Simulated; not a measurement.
# CH₈ClNSi₂: one molecule under many settings, part 2 of 2

Gaussian basis; the settings change from run to run. Earlier steps stand in the parts before.

### Step 7. PBE-QIDH/x2c-TZVPPall

This run has a grid of angular degree 23.

File in.yaml:

```yaml
crystal:
  periodic: [false, false, false]
  atoms:
    - {symbol: C, position_ang: [-1.484471, 0.890023, -0.597805]}
    - {symbol: Si, position_ang: [0.180637, 0.078463, -0.438615]}
    - {symbol: N, position_ang: [0.068613, -1.519972, -1.035257]}
    - {symbol: Si, position_ang: [1.052216, -0.002097, 1.729942]}
    - {symbol: Cl, position_ang: [1.518717, 1.269794, -1.519231]}
    - {symbol: H, position_ang: [-1.805363, 0.895890, -1.643085]}
    - {symbol: H, position_ang: [-2.230175, 0.353543, -0.006706]}
    - {symbol: H, position_ang: [-1.442629, 1.925738, -0.255777]}
    - {symbol: H, position_ang: [0.851801, -2.148146, -0.948078]}
    - {symbol: H, position_ang: [-0.443329, -1.704147, -1.884656]}
    - {symbol: H, position_ang: [1.361723, 1.368716, 2.215863]}
    - {symbol: H, position_ang: [0.086581, -0.636883, 2.668972]}
    - {symbol: H, position_ang: [2.306078, -0.805523, 1.729232]}
basis:
  gaussian: {orbitals: x2c-TZVPPall, final_grid: {core_spheres: 8, valence_spheres: 7, degree: 23}}
hamiltonian: {xc: {name: PBE-QIDH}}
output: {forces: true}
```

The run is started by

```sh
$ dft run in.yaml --threads 4 --pin off --events-out ev --progress --plain --max-ram 10444MiB
```

The program printed (excerpt; [...] marks lines left out):

```text
Functional definition: PBE-QIDH
  name "PBE-QIDH"
  cite "Brémond, Sancho-García, Pérez-Jiménez & Adamo, J. Chem. Phys. 141, 031101 (2014) doi:10.1063/1.4890314"
  cite "Perdew, Burke & Ernzerhof, Phys. Rev. Lett. 77, 3865 (1996) doi:10.1103/PhysRevLett.77.3865"
[...]
1723 factors; integrals over basis functions are off by at most 1.2e-3 eV
[...]
mean field -30983.11817074 eV, -1138.6085916631 hartree, gradient 1.0e-5 eV, S^2 0.000000; 0 other end points of the search recorded, 0 dependent functions left out
17 core orbitals not correlated: weight in the atoms' cores, before any rotation towards them, 1.000 or more for the frozen orbitals, at most 0.000 for the correlated occupied ones
reference -30983.11818513 eV, -1138.6085921917 hartree; 16, 16 occupied and 267, 267 virtual orbitals, 1723 factors
second order -25.54693443 eV of doubles, -0.00000000 eV of singles
[...]
Atom 3 at     1.052216    -0.002097     1.729942 Å, force     0.052563    -0.004773     0.108872 eV/Å
Atom 4 at     1.518717     1.269794    -1.519231 Å, force    -0.125541    -0.104904     0.092619 eV/Å
Atom 5 at    -1.805363     0.895890    -1.643085 Å, force     0.054649    -0.002966     0.170493 eV/Å
Atom 6 at    -2.230175     0.353543    -0.006706 Å, force     0.126461     0.086306    -0.100814 eV/Å
Atom 7 at    -1.442629     1.925738    -0.255777 Å, force     0.000068    -0.170531    -0.057141 eV/Å
Atom 8 at     0.851801    -2.148146    -0.948078 Å, force    -0.178900     0.145523    -0.033472 eV/Å
Atom 9 at    -0.443329    -1.704147    -1.884656 Å, force     0.133321     0.040570     0.187569 eV/Å
Atom 10 at     1.361723     1.368716     2.215863 Å, force    -0.035763    -0.156409    -0.056537 eV/Å
Atom 11 at     0.086581    -0.636883     2.668972 Å, force     0.110037     0.073194    -0.109824 eV/Å
Atom 12 at     2.306078    -0.805523     1.729232 Å, force    -0.141385     0.090395     0.001755 eV/Å
Dipole moment:    -0.288734    -0.299522    -0.069513 e Å
```

It took 12 s on 4 threads of Intel Xeon Platinum 8488C, shared host; peak memory 1.1 GiB.

Largest force 0.234 eV/Å, dipole 2.03 D.

### Step 8. CAM-B3LYP/pcseg-2

Set apart from the defaults: atoms shaken by 0.08 Å, D3(BJ) dispersion.

File in.yaml:

```yaml
crystal:
  periodic: [false, false, false]
  atoms:
    - {symbol: C, position_ang: [-1.480241, 1.057941, -0.619911]}
    - {symbol: Si, position_ang: [0.150381, 0.025269, -0.506202]}
    - {symbol: N, position_ang: [0.086937, -1.464761, -0.897217]}
    - {symbol: Si, position_ang: [1.069076, 0.084861, 1.719544]}
    - {symbol: Cl, position_ang: [1.468892, 1.285094, -1.511039]}
    - {symbol: H, position_ang: [-1.960346, 0.783822, -1.643168]}
    - {symbol: H, position_ang: [-2.279652, 0.265657, 0.167521]}
    - {symbol: H, position_ang: [-1.442410, 1.907874, -0.267372]}
    - {symbol: H, position_ang: [0.658303, -2.089282, -1.005046]}
    - {symbol: H, position_ang: [-0.363537, -1.773710, -1.878099]}
    - {symbol: H, position_ang: [1.357653, 1.358464, 2.272667]}
    - {symbol: H, position_ang: [0.050383, -0.592355, 2.681895]}
    - {symbol: H, position_ang: [2.162044, -0.858635, 1.684722]}
basis:
  gaussian: {orbitals: pcseg-2}
hamiltonian: {xc: {name: CAM-B3LYP}, dispersion: d3bj}
output: {forces: true}
```

Same command.

The program printed (excerpt; [...] marks lines left out):

```text
Functional definition: CAM-B3LYP
  name "CAM-B3LYP"
  cite "Yanai, Tew & Handy, Chem. Phys. Lett. 393, 51 (2004) doi:10.1016/j.cplett.2004.06.011"
  cite "Iikura, Tsuneda, Yanai & Hirao, J. Chem. Phys. 115, 3540 (2001) doi:10.1063/1.1383587"
  cite "Becke, Phys. Rev. A 38, 3098 (1988) doi:10.1103/PhysRevA.38.3098"
  cite "Lee, Yang & Parr, Phys. Rev. B 37, 785 (1988) doi:10.1103/PhysRevB.37.785"
  cite "Vosko, Wilk & Nusair, Can. J. Phys. 58, 1200 (1980) doi:10.1139/p80-159"
[...]
  # Exact exchange under (alpha + beta erf(omega r))/r, Becke's under what is left of 1/r.
[...]
1567 factors; their error is unknown
391 factors; integrals over basis functions are off by at most 1.2e-5 eV
[...]
mean field -30936.23862820 eV, -1136.8858002507 hartree, gradient 4.1e-5 eV, S^2 0.000000; 0 other end points of the search recorded, 0 dependent functions left out
[...]
Atom 3 at     1.069076     0.084861     1.719544 Å, force    -2.203820    -1.694333    -0.302418 eV/Å
Atom 4 at     1.468892     1.285094    -1.511039 Å, force     0.403811    -0.010430    -0.554237 eV/Å
Atom 5 at    -1.960346     0.783822    -1.643168 Å, force     0.769978     1.418447     1.659564 eV/Å
Atom 6 at    -2.279652     0.265657     0.167521 Å, force     2.276257     2.639480    -2.091330 eV/Å
Atom 7 at    -1.442410     1.907874    -0.267372 Å, force     0.121127     8.593596     2.974674 eV/Å
Atom 8 at     0.658303    -2.089282    -1.005046 Å, force     8.878276    -8.249596     0.393711 eV/Å
Atom 9 at    -0.363537    -1.773710    -1.878099 Å, force     0.077508     1.698989     2.611593 eV/Å
Atom 10 at     1.357653     1.358464     2.272667 Å, force     0.471946     1.081790     0.314417 eV/Å
Atom 11 at     0.050383    -0.592355     2.681895 Å, force     0.637220     0.533264    -0.640535 eV/Å
Atom 12 at     2.162044    -0.858635     1.684722 Å, force     0.827512    -0.195934     0.093114 eV/Å
Dipole moment:    -0.252339    -0.478573    -0.286752 e Å
```

It took 4.8 s on 4 threads of Intel Xeon Platinum 8488C, shared host; peak memory 1 GiB.

Largest force 14.533 eV/Å, dipole 2.94 D.

### Step 9. wB97/cc-pVTZ

This run has charge -1, multiplicity 2, atoms shaken by 0.08 Å, density fitting with cc-pVTZ-jkfit.

File in.yaml:

```yaml
crystal:
  periodic: [false, false, false]
  atoms:
    - {symbol: C, position_ang: [-1.332755, 0.776163, -0.582297]}
    - {symbol: Si, position_ang: [0.127408, 0.126021, -0.541864]}
    - {symbol: N, position_ang: [-0.034662, -1.588302, -0.881608]}
    - {symbol: Si, position_ang: [1.089583, 0.068508, 1.664934]}
    - {symbol: Cl, position_ang: [1.518119, 1.113746, -1.628142]}
    - {symbol: H, position_ang: [-1.738484, 1.047338, -1.540921]}
    - {symbol: H, position_ang: [-2.300854, 0.313785, 0.006304]}
    - {symbol: H, position_ang: [-1.366176, 1.916694, -0.176034]}
    - {symbol: H, position_ang: [0.779985, -2.167906, -0.969222]}
    - {symbol: H, position_ang: [-0.411106, -1.815517, -2.072292]}
    - {symbol: H, position_ang: [1.390570, 1.445325, 2.267853]}
    - {symbol: H, position_ang: [0.132075, -0.525560, 2.743064]}
    - {symbol: H, position_ang: [2.376031, -0.843909, 1.793425]}
basis:
  gaussian: {orbitals: cc-pVTZ, fitting: {mean_field: cc-pVTZ-jkfit}}
total_charge: -1
magnetization: {spin_polarized: true, initial_magnetization: 1}
hamiltonian: {xc: {name: wB97}}
```

Same command.

The program printed (excerpt; [...] marks lines left out):

```text
Functional definition: wB97
  name "wB97"
  cite "Chai & Head-Gordon, J. Chem. Phys. 128, 084106 (2008) doi:10.1063/1.2834918"
  cite "Becke, J. Chem. Phys. 107, 8554 (1997) doi:10.1063/1.475007"
[...]
  # The coefficients of nought are those of the uniform gas.
[...]
      + integral(e_c_pw_opposite_spin*poly(b97_u_opposite, 1, cos1, cos2, cos3, cos4))
761 factors; integrals over basis functions are off by at most 7.4e-1 eV
761 factors; integrals over basis functions are off by at most 1.1e-5 eV
[...]
mean field -30934.49850850 eV, -1136.8218520311 hartree, gradient 1.3e-5 eV, S^2 0.755238; 6 other end points of the search recorded, 0 dependent functions left out
reference -30934.49849933 eV, -1136.8218516942 hartree; 34, 33 occupied and 240, 241 virtual orbitals, 761 factors
Total energy: -30934.49849933 eV, -1136.8218516942 hartree
```

Wall time 18 s (4 threads of Intel Xeon Platinum 8488C, shared host); peak memory 1.2 GiB.

⟨S²⟩ 0.755.

### Step 10. wB97X/cc-pVTZ

Options: charge -1, multiplicity 2, restricted open-shell orbitals, finite nuclei, high accuracy.

File in.yaml:

```yaml
crystal:
  periodic: [false, false, false]
  atoms:
    - {symbol: C, position_ang: [-1.484471, 0.890023, -0.597805]}
    - {symbol: Si, position_ang: [0.180637, 0.078463, -0.438615]}
    - {symbol: N, position_ang: [0.068613, -1.519972, -1.035257]}
    - {symbol: Si, position_ang: [1.052216, -0.002097, 1.729942]}
    - {symbol: Cl, position_ang: [1.518717, 1.269794, -1.519231]}
    - {symbol: H, position_ang: [-1.805363, 0.895890, -1.643085]}
    - {symbol: H, position_ang: [-2.230175, 0.353543, -0.006706]}
    - {symbol: H, position_ang: [-1.442629, 1.925738, -0.255777]}
    - {symbol: H, position_ang: [0.851801, -2.148146, -0.948078]}
    - {symbol: H, position_ang: [-0.443329, -1.704147, -1.884656]}
    - {symbol: H, position_ang: [1.361723, 1.368716, 2.215863]}
    - {symbol: H, position_ang: [0.086581, -0.636883, 2.668972]}
    - {symbol: H, position_ang: [2.306078, -0.805523, 1.729232]}
basis:
  gaussian: {orbitals: cc-pVTZ, nuclear_model: gaussian}
total_charge: -1
magnetization: {spin_polarized: false, initial_magnetization: 1}
hamiltonian: {xc: {name: wB97X}}
accuracy: high
```

The command is unchanged.

The program printed (excerpt; [...] marks lines left out):

```text
Functional definition: wB97X
  name "wB97X"
  cite "Chai & Head-Gordon, J. Chem. Phys. 128, 084106 (2008) doi:10.1063/1.2834918"
  cite "Becke, J. Chem. Phys. 107, 8554 (1997) doi:10.1063/1.475007"
[...]
  # The coefficients of nought are those of the uniform gas.
[...]
      + exact_x_lr(omega)
[...]
      + integral(e_c_pw_opposite_spin*poly(b97_u_opposite, 1, cos1, cos2, cos3, cos4))
4891 factors; integrals over basis functions are off by at most 2.2e-8 eV
633 factors; integrals over basis functions are off by at most 2.3e-9 eV
[...]
mean field -30937.24494367 eV, -1136.9227816621 hartree, gradient 5.4e-8 eV, S^2 0.750000; 6 other end points of the search recorded, 0 dependent functions left out
reference -30937.24494054 eV, -1136.9227815472 hartree; 34, 33 occupied and 240, 241 virtual orbitals, 4891 factors
Total energy: -30937.24494054 eV, -1136.9227815472 hartree
```

Run time: 2.5 min. Hardware: 4 threads of Intel Xeon Platinum 8488C, shared host; peak memory 4 GiB.

### Step 11. All runs side by side

```
                level  charge  multiplicity               geometry  functions  energy (eV)     time
    r2SCAN/def2-TZVPP      -1             2                 shaken        300   -30928.594     29 s
       r2SCANh/6-31G*       1             2                 shaken        103   -30922.570    8.5 s
     B97M-V/6-31++G**      -1             2  relaxed, point charge        155   -30942.338     36 s
         revPBE/6-31G       0             3                relaxed         73   -30920.834    4.9 s
      RPBE/cc-pVTZ-DK       0             1                relaxed        274   -31012.559    1.8 s
PBE-QIDH/x2c-TZVPPall       0             1                relaxed        300   -30991.634     12 s
    CAM-B3LYP/pcseg-2       0             1                 shaken        274   -30936.556    4.8 s
         wB97/cc-pVTZ      -1             2                 shaken        274   -30934.498     18 s
        wB97X/cc-pVTZ      -1             2                relaxed        274   -30937.245  2.5 min
```

### Step 12. Outcome

What follows sums up all 2 parts.

| quantity | value |
| --- | --- |
| runs | 9 |
| quickest | RPBE/cc-pVTZ-DK, 1.8 s |
| slowest | wB97X/cc-pVTZ, 2.5 min |
| spread of total energies, same state and geometry | 20.9 eV |
| dipole, same state and geometry | 2.03 to 2.11 D |

What this shows: wB97X/cc-pVTZ took 85 times as long as RPBE/cc-pVTZ-DK. The jobs differ in tasks and options as well as level. Total energies at one charge and spin differ by 21 eV between levels, so only differences within one level mean anything. At the PBE0-D4/def2-TZVP geometry and in the same state, the sound runs without point charges leave forces up to 0.60 eV/Å (RPBE/cc-pVTZ-DK), against 14.5 eV/Å where the atoms were moved.
